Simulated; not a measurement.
# CHClGe (singlet): wave-function methods side by side at distance Ge2–Cl3 = 2.577 Å, cc-pVDZ, part 2 of 2

Gaussian basis; cc-pVDZ, core rule «outside noble gas», up to 20 orbitals frozen. The steps go on from the part before.

### Step 7. CCSDT(Q) on RHF

in.yaml reads:

```yaml
crystal:
  periodic: [false, false, false]
  atoms:
    - {symbol: C, position_ang: [0.000000, -0.760104, 1.956971]}
    - {symbol: Ge, position_ang: [0.000000, 0.290795, 0.575304]}
    - {symbol: Cl, position_ang: [0.000000, -0.321534, -1.927891]}
    - {symbol: H, position_ang: [0.000000, -0.589944, 3.030787]}
basis:
  gaussian: {orbitals: cc-pVDZ}
magnetization: {spin_polarized: false}
correlation: {method: ccsdt_q, electrons: outside_noble_gas}
```

Launch:

```bash
> dft run in.yaml --threads 1 --pin off --events-out ev --progress --plain --max-ram 2393MiB
```

The program printed, shortened:

```text
Functional definition: HF
  name "HF"
  cite "Fock, Z. Phys. 61, 126 (1930) doi:10.1007/BF01340294"
  parent pbe
[...]
1236 factors; integrals over basis functions are off by at most 2.1e-7 eV
[...]
mean field -70018.71044802 eV, -2573.1401485782 hartree, gradient 1.3e-6 eV, S^2 0.000000; 4 other end points of the search recorded, 0 dependent functions left out; unrestricted orbitals would lower it
determinant -70018.71044802 eV, -2573.1401485782 hartree, with singles and doubles -70029.19844138 eV, -2573.5255752252 hartree
determinant -70016.82340830 eV, -2573.0708011477 hartree, with singles and doubles -70026.29946670 eV, -2573.4190398705 hartree
20 core orbitals not correlated: weight in the atoms' cores, before any rotation towards them, 0.998 or more for the frozen orbitals, at most 0.001 for the correlated occupied ones
reference -70018.71044802 eV, -2573.1401485782 hartree; 8, 8 occupied and 36, 36 virtual orbitals, 1236 factors
second order -9.28098670 eV of doubles, -0.00000000 eV of singles
cycle   1  -9.73514110 eV  change   -4.5e-1 eV  update   1.8e-1
[...]
cycle  26  -11.10282844 eV  change   -1.9e-7 eV  update   9.1e-7
perturbative correction -0.09126441 eV, -0.0033539053 hartree
Total energy: -70029.90454088 eV, -2573.5515239030 hartree
```

Wall time 25 s (1 thread of Intel Xeon Platinum 8488C, shared host); peak memory 0.41 GiB.

From the report: correlation -11.1941 eV; T1 0.066; largest double amplitude 0.22.

### Step 8. CASSCF and MRCISD+Q, 2 electrons in 2 orbitals

in.yaml: that of step 7 with these lines changed.

```diff
@@ -9,3 +9,2 @@
   gaussian: {orbitals: cc-pVDZ}
-magnetization: {spin_polarized: false}
-correlation: {method: ccsdt_q, electrons: outside_noble_gas}
+correlation: {method: fic_mrcisd_q, electrons: outside_noble_gas, active_space: {window: {electrons: 2, orbitals: 2}}}
```

Launched as before.

The program printed, shortened:

```text
Functional definition: HF
  name "HF"
  cite "Fock, Z. Phys. 61, 126 (1930) doi:10.1007/BF01340294"
  parent pbe
[...]
700 factors; integrals over basis functions are off by at most 6.9e-4 eV
[...]
mean field -70018.71027871 eV, -2573.1401423562 hartree, gradient 2.7e-6 eV, S^2 0.000000; 3 other end points of the search recorded, 0 dependent functions left out; unrestricted orbitals would lower it
reference -70018.71027871 eV, -2573.1401423562 hartree; 28, 28 occupied and 36, 36 virtual orbitals, 700 factors
state -70019.60586953 eV, -2573.1730547117 hartree
contracted CI cycle   1: correlation 0.00000000 eV, 0.0000000000 hartree, residual 2.44e1 eV
contracted CI cycle   2: correlation -8.24235454 eV, -0.3029009426 hartree, residual 3.97e0 eV
contracted CI cycle   3: correlation -8.53220679 eV, -0.3135528162 hartree, residual 1.14e0 eV
contracted CI cycle   4: correlation -8.55836872 eV, -0.3145142495 hartree, residual 3.47e-1 eV
contracted CI cycle   5: correlation -8.56120135 eV, -0.3146183466 hartree, residual 1.33e-1 eV
contracted CI cycle   6: correlation -8.56161193 eV, -0.3146334353 hartree, residual 5.05e-2 eV
contracted CI cycle   7: correlation -8.56167113 eV, -0.3146356108 hartree, residual 2.23e-2 eV
contracted CI cycle   8: correlation -8.56168283 eV, -0.3146360408 hartree, residual 1.05e-2 eV
contracted CI cycle   9: correlation -8.56168551 eV, -0.3146361391 hartree, residual 4.71e-3 eV
contracted CI cycle  10: correlation -8.56168608 eV, -0.3146361600 hartree, residual 2.11e-3 eV
contracted CI cycle  11: correlation -8.56168618 eV, -0.3146361639 hartree, residual 8.13e-4 eV
state -70019.60586953 eV, -2573.1730547117 hartree; corrected -70029.47604734 eV, -2573.5357770561 hartree
Total energy: -70029.47604734 eV, -2573.5357770561 hartree
```

It took 6 s on 1 thread of Intel Xeon Platinum 8488C, shared host.

From the report: 4 determinants; active occupations 1.81, 0.19.

### Step 9. CASSCF and NEVPT2, 2 electrons in 2 orbitals

in.yaml: that of step 8 with these lines changed.

```diff
@@ -9,2 +9,2 @@
   gaussian: {orbitals: cc-pVDZ}
-correlation: {method: fic_mrcisd_q, electrons: outside_noble_gas, active_space: {window: {electrons: 2, orbitals: 2}}}
+correlation: {method: sc_nevpt2, electrons: outside_noble_gas, active_space: {window: {electrons: 2, orbitals: 2}}}
```

Launched as before.

The program printed:

```text
Functional definition: HF
  name "HF"
  cite "Fock, Z. Phys. 61, 126 (1930) doi:10.1007/BF01340294"
  parent pbe
  exchange = exact_x
  correlation = 0
700 factors; integrals over basis functions are off by at most 6.9e-4 eV
mean field evaluation 1: about -70016.3598 eV, gradient 2.3e1 eV
mean field evaluation 2: about -70016.3647 eV, gradient 2.3e1 eV
mean field evaluation 4: about -70018.5571 eV, gradient 3.3e0 eV
mean field evaluation 8: about -70018.7096 eV, gradient 1.5e-1 eV
mean field evaluation 16: about -70016.1952 eV, gradient 2.3e1 eV
mean field evaluation 32: about -70018.7098 eV, gradient 2.8e-1 eV
mean field -70018.71027871 eV, -2573.1401423562 hartree, gradient 2.7e-6 eV, S^2 0.000000; 3 other end points of the search recorded, 0 dependent functions left out; unrestricted orbitals would lower it
reference -70018.71027871 eV, -2573.1401423562 hartree; 28, 28 occupied and 36, 36 virtual orbitals, 700 factors
state -70019.60586953 eV, -2573.1730547117 hartree
state -70019.60586953 eV, -2573.1730547117 hartree; corrected -70028.39385563 eV, -2573.4960072441 hartree
Total energy: -70028.39385563 eV, -2573.4960072441 hartree
```

It took 6 s on 1 thread of Intel Xeon Platinum 8488C, shared host.

From the report: 4 determinants; active occupations 1.81, 0.19.

### Step 10. CASSCF and MRCISD+Q, 8 electrons in 8 orbitals

in.yaml: that of step 9 with these lines changed.

```diff
@@ -9,2 +9,2 @@
   gaussian: {orbitals: cc-pVDZ}
-correlation: {method: sc_nevpt2, electrons: outside_noble_gas, active_space: {window: {electrons: 2, orbitals: 2}}}
+correlation: {method: fic_mrcisd_q, electrons: outside_noble_gas, active_space: {window: {electrons: 8, orbitals: 8}}}
```

The command is unchanged.

The program printed, shortened:

```text
Functional definition: HF
  name "HF"
  cite "Fock, Z. Phys. 61, 126 (1930) doi:10.1007/BF01340294"
  parent pbe
[...]
700 factors; integrals over basis functions are off by at most 6.9e-4 eV
[...]
mean field -70018.71027871 eV, -2573.1401423562 hartree, gradient 2.7e-6 eV, S^2 0.000000; 3 other end points of the search recorded, 0 dependent functions left out; unrestricted orbitals would lower it
reference -70018.71027871 eV, -2573.1401423562 hartree; 28, 28 occupied and 36, 36 virtual orbitals, 700 factors
state -70022.07112306 eV, -2573.2636511078 hartree
contracted CI cycle   1: correlation 0.00000000 eV, 0.0000000000 hartree, residual 2.24e1 eV
contracted CI cycle   2: correlation -6.77698636 eV, -0.2490496549 hartree, residual 3.41e0 eV
contracted CI cycle   3: correlation -6.95398414 eV, -0.2555542037 hartree, residual 7.69e-1 eV
contracted CI cycle   4: correlation -6.96317873 eV, -0.2558920984 hartree, residual 2.15e-1 eV
contracted CI cycle   5: correlation -6.96395692 eV, -0.2559206965 hartree, residual 7.66e-2 eV
contracted CI cycle   6: correlation -6.96406063 eV, -0.2559245077 hartree, residual 2.82e-2 eV
contracted CI cycle   7: correlation -6.96407418 eV, -0.2559250058 hartree, residual 9.79e-3 eV
contracted CI cycle   8: correlation -6.96407577 eV, -0.2559250643 hartree, residual 3.41e-3 eV
contracted CI cycle   9: correlation -6.96407598 eV, -0.2559250719 hartree, residual 1.19e-3 eV
state -70022.07112306 eV, -2573.2636511078 hartree; corrected -70029.78890937 eV, -2573.5472745235 hartree
Total energy: -70029.78890937 eV, -2573.5472745235 hartree
```

Run time: 10 s. Hardware: 1 thread of Intel Xeon Platinum 8488C, shared host.

From the report: 2,500 determinants; active occupations 1.98, 1.93, 1.89, 1.81, 0.20, 0.11, 0.06, 0.02.

### Step 11. CASSCF and NEVPT2, 8 electrons in 8 orbitals

in.yaml: that of step 10 with these lines changed.

```diff
@@ -9,2 +9,2 @@
   gaussian: {orbitals: cc-pVDZ}
-correlation: {method: fic_mrcisd_q, electrons: outside_noble_gas, active_space: {window: {electrons: 8, orbitals: 8}}}
+correlation: {method: sc_nevpt2, electrons: outside_noble_gas, active_space: {window: {electrons: 8, orbitals: 8}}}
```

The command is unchanged.

The program printed:

```text
Functional definition: HF
  name "HF"
  cite "Fock, Z. Phys. 61, 126 (1930) doi:10.1007/BF01340294"
  parent pbe
  exchange = exact_x
  correlation = 0
700 factors; integrals over basis functions are off by at most 6.9e-4 eV
mean field evaluation 1: about -70016.3598 eV, gradient 2.3e1 eV
mean field evaluation 2: about -70016.3647 eV, gradient 2.3e1 eV
mean field evaluation 4: about -70018.5571 eV, gradient 3.3e0 eV
mean field evaluation 8: about -70018.7096 eV, gradient 1.5e-1 eV
mean field evaluation 16: about -70016.1952 eV, gradient 2.3e1 eV
mean field evaluation 32: about -70018.7098 eV, gradient 2.8e-1 eV
mean field -70018.71027871 eV, -2573.1401423562 hartree, gradient 2.7e-6 eV, S^2 0.000000; 3 other end points of the search recorded, 0 dependent functions left out; unrestricted orbitals would lower it
reference -70018.71027871 eV, -2573.1401423562 hartree; 28, 28 occupied and 36, 36 virtual orbitals, 700 factors
state -70022.07112306 eV, -2573.2636511078 hartree
state -70022.07112306 eV, -2573.2636511078 hartree; corrected -70028.69942533 eV, -2573.5072367234 hartree
Total energy: -70028.69942533 eV, -2573.5072367234 hartree
```

It took 8.5 s on 1 thread of Intel Xeon Platinum 8488C, shared host.

From the report: 2,500 determinants; active occupations 1.98, 1.93, 1.89, 1.81, 0.20, 0.11, 0.06, 0.02.

### Step 12. All levels against the top one

No level here is safe as a reference; RCCSDT(Q) serves as a yardstick only. Rows without a time come out of other runs: HF, MP2 and CCSD of CCSD(T), CCSDT of CCSDT(Q), CASSCF and MRCISD of the multireference runs.

Differences are taken before rounding.

| method | energy from the lowest RHF (meV) | from RCCSDT(Q) (meV) | time |
| --- | --- | --- | --- |
| RHF | 0.0 | +11194.3 |  |
| UHF | -927.4 | +10266.8 | 6.5 s |
| RMP2 | -9280.9 | +1913.3 |  |
| RCCSD | -10496.2 | +698.1 |  |
| RCCSD(T) | -11086.7 | +107.6 | 3.2 s |
| BCCD(T) | -11058.5 | +135.7 | 3.6 s |
| RCCSDT | -11103.0 | +91.3 |  |
| RCCSDT(Q) | -11194.3 | 0 | 25 s |
| CASSCF pair | -895.6 | +10298.7 |  |
| NEVPT2 pair | -9683.6 | +1510.7 | 6 s |
| MRCISD pair | -9457.3 | +1737.0 |  |
| MRCISD+Q pair | -10765.8 | +428.5 | 6 s |
| CASSCF frontier | -3360.8 | +7833.4 |  |
| NEVPT2 frontier | -9989.1 | +1205.1 | 8.5 s |
| MRCISD frontier | -10324.9 | +869.3 |  |
| MRCISD+Q frontier | -11078.6 | +115.6 | 10 s |

Among the levels timed on like hardware and quicker than the yardstick, those that no quicker one beats, quickest first: RCCSD(T) (3.2 s, +107.6 meV).

Not comparable, so not listed: CCSD(T) on UHF; CISD (they don't share determinant, frozen orbitals or solution with the rows shown, or repeat one).

### Step 13. What came out

The summary covers parts 1 to 2.

| quantity | value |
| --- | --- |
| RCCSDT(Q) below the RHF energy | -11.1943 eV |
| RMP2 from RCCSDT(Q) | +1913.3 meV |
| RCCSD from RCCSDT(Q) | +698.1 meV |
| RCCSD(T) from RCCSDT(Q) | +107.6 meV |
| NEVPT2 pair from RCCSDT(Q) | +1510.7 meV |
| MRCISD+Q pair from RCCSDT(Q) | +428.5 meV |
| NEVPT2 frontier from RCCSDT(Q) | +1205.1 meV |
| T1 diagnostic | 0.061 |

What this shows: RCCSD(T) misses by +107.6 meV, 1.0 % of the correlation energy. Warnings: restricted reference is unstable; spin contamination; large T1 diagnostic.
